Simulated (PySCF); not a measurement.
# KCl (SMILES [Cl][K]): PBE0/STO-3G

What is the vertical ionisation energy of KCl at PBE0/STO-3G? 

The results are computed with PySCF 2.14.0.

8 further runs of the same task are left out: 1 that didn't finish, 7 set aside as unsound or not needed.

## (1) The structure to begin with

The species is KCl (2 atoms), meant as a singlet with charge 0. As SMILES, `[Cl][K]`. The shape is that of a PBE0-D4/def2-TZVP optimisation.

Bond lengths: Cl1–K2 2.684 Å.

## (2) A single-point energy at PBE0/STO-3G

Input file input.py:

```python
# [Cl][K]
from pyscf import gto, dft

system = gto.Mole()
system.atom = '''
Cl       1.142550      -0.405560       0.575750
K       -1.142550       0.405560      -0.575750
'''
system.spin = 0
system.basis = 'sto-3g'
system.charge = 0
system.max_memory = 1860
system.verbose = 4
system.build()

calc0 = dft.RKS(system)
calc0.xc = 'pbe0'
calc0.conv_tol = 1e-10
calc0.grids.level = 5
calc0.kernel()
if not calc0.converged:
    calc0 = calc0.newton().run(calc0.mo_coeff, calc0.mo_occ)

e_final = calc0.e_tot
print('E(%s) = %.9f' % ('PBE0', e_final))
```

Run with:

```console
$ OMP_NUM_THREADS=1 python input.py
```

What it wrote:

```text
PySCF version 2.14.0

[INPUT] num. atoms = 2
[INPUT] num. electrons = 36
[INPUT] charge = 0
[INPUT] spin (= nelec alpha-beta = 2S) = 0
[INPUT] symmetry False subgroup None
[INPUT] Mole.unit = angstrom
[INPUT] Symbol           X                Y                Z      unit          X                Y                Z       unit  Magmom
[INPUT]  1 Cl     1.142550000000  -0.405560000000   0.575750000000 AA    2.159106583622  -0.766397327079   1.088009816218 Bohr   0.0
[INPUT]  2 K     -1.142550000000   0.405560000000  -0.575750000000 AA   -2.159106583622   0.766397327079  -1.088009816218 Bohr   0.0

nuclear repulsion = 63.6751665838973
number of shells = 12
number of NR pGTOs = 66
number of NR cGTOs = 22
basis = sto-3g
ecp = {}

******** <class 'pyscf.dft.rks.RKS'> ********
method = RKS
initial guess = minao
damping factor = 0
level_shift factor = 0
DIIS = <class 'pyscf.scf.diis.CDIIS'>
diis_start_cycle = 1
diis_space = 8
diis_damp = 0
SCF conv_tol = 1e-10
SCF conv_tol_grad = None
SCF max_cycles = 50
direct_scf = True
direct_scf_tol = 1e-13
XC library pyscf.dft.libxc version 7.0.0
    S. Lehtola, C. Steigemann, M. J.T. Oliveira, and M. A.L. Marques.,  SoftwareX 7, 1–5 (2018)
XC functionals = pbe0
radial grids:
    Treutler-Ahlrichs [JCP 102, 346 (1995); DOI:10.1063/1.469408] (M4) radial grids

becke partition: Becke, JCP 88, 2547 (1988); DOI:10.1063/1.454033
pruning grids: <function nwchem_prune>
grids dens level: 5
symmetrized grids: False
atomic radii adjust function: <function treutler_atomic_radii_adjust>
small_rho_cutoff = 0
Set gradient conv threshold to 1e-05
Initial guess from minao.
tot grids = 86200
init E= -1047.91236061469
  HOMO = -0.447413892665024  LUMO = -0.0460710401609266  gap/eV = 10.92110
cycle= 1 E= -1048.70194914491  delta_E= -0.79  |g|= 0.185  |ddm|= 1.39
  HOMO = -0.0139325486251976  LUMO = 0.0235457873695655  gap/eV = 1.01984
cycle= 2 E= -1048.67629316074  delta_E= 0.0257  |g|= 0.305  |ddm|= 2.03
  HOMO = -0.102535241734247  LUMO = 0.03466250916248  gap/eV = 3.73334
cycle= 3 E= -1048.74583031044  delta_E= -0.0695  |g|= 0.00805  |ddm|= 1.11
  HOMO = -0.103991853657652  LUMO = 0.0377085131312387  gap/eV = 3.85586
cycle= 4 E= -1048.74587114117  delta_E= -4.08e-05  |g|= 0.00209  |ddm|= 0.0308
  HOMO = -0.105530536925356  LUMO = 0.0373799958013167  gap/eV = 3.88879
cycle= 5 E= -1048.74587380122  delta_E= -2.66e-06  |g|= 0.000111  |ddm|= 0.00681
  HOMO = -0.105388568460039  LUMO = 0.037358848956934  gap/eV = 3.88436
cycle= 6 E= -1048.7458738128  delta_E= -1.16e-08  |g|= 5.52e-06  |ddm|= 0.000482
  HOMO = -0.105381812732272  LUMO = 0.0373580203352213  gap/eV = 3.88415
cycle= 7 E= -1048.74587381284  delta_E= -3.43e-11  |g|= 3.66e-07  |ddm|= 2.99e-05
  HOMO = -0.105382251422042  LUMO = 0.0373580622211529  gap/eV = 3.88416
Extra cycle  E= -1048.74587381283  delta_E= 1.59e-12  |g|= 1.96e-07  |ddm|= 2.27e-06
converged SCF energy = -1048.74587381283
E(PBE0) = -1048.745873813
```

Wall time 1.7 s (1 thread of Arm Neoverse V1, shared host); peak memory 0.18 GiB.

## (3) The doublet cation at the same level

Input file run.py:

```python
from pyscf import gto, dft

mol = gto.Mole()
mol.atom = 'Cl 1.142550 -0.405560 0.575750; K -1.142550 0.405560 -0.575750'
mol.basis = 'sto-3g'
mol.spin = 1
mol.max_memory = 1860
mol.charge = 1
mol.verbose = 3
mol.build()

calc0 = dft.UKS(mol, xc='pbe0')
calc0.grids.level = 5
calc0.conv_tol = 1e-10
calc0.kernel()
if not calc0.converged:
    calc0 = calc0.newton().run(calc0.mo_coeff, calc0.mo_occ)

e_final = calc0.e_tot
print('E = %.10f Eh' % e_final)
```

Run with:

```console
$ OMP_NUM_THREADS=1 python run.py
```

What it wrote:

```text
WARN: HOMO -0.447413892665026 >= LUMO -0.447413892665025

converged SCF energy = -1048.50974147121  <S^2> = 0.75020519  2S+1 = 2.0002052
E = -1048.5097414712 Eh
```

Wall time 2.2 s (1 thread of Arm Neoverse V1, shared host); peak memory 0.19 GiB.

## (4) Results

At PBE0/STO-3G:

| quantity | value |
| --- | --- |
| singlet KCl: total energy | -1048.74587 Eh |
| singlet KCl: dipole moment | 8.90 D |
| singlet KCl: HOMO energy | -2.87 eV |
| singlet KCl: LUMO energy | 1.02 eV |
| singlet KCl: HOMO–LUMO gap | 3.88 eV |
| doublet cation: total energy | -1048.50974 Eh |
| doublet cation: HOMO energy (highest over α and β) | -13.53 eV |
| doublet cation: LUMO energy (lowest over α and β) | -10.33 eV |
| doublet cation: ⟨S²⟩ | 0.750 |
| vertical ionisation energy (to the doublet cation) | 6.425 eV |

In words: Removing an electron at fixed nuclei costs 6.43 eV (620 kJ/mol). −ε(HOMO) before ionisation, 2.87 eV, is 3.56 eV below this ionisation energy. In a minimal basis such a difference can be off by several eV, whatever the method.
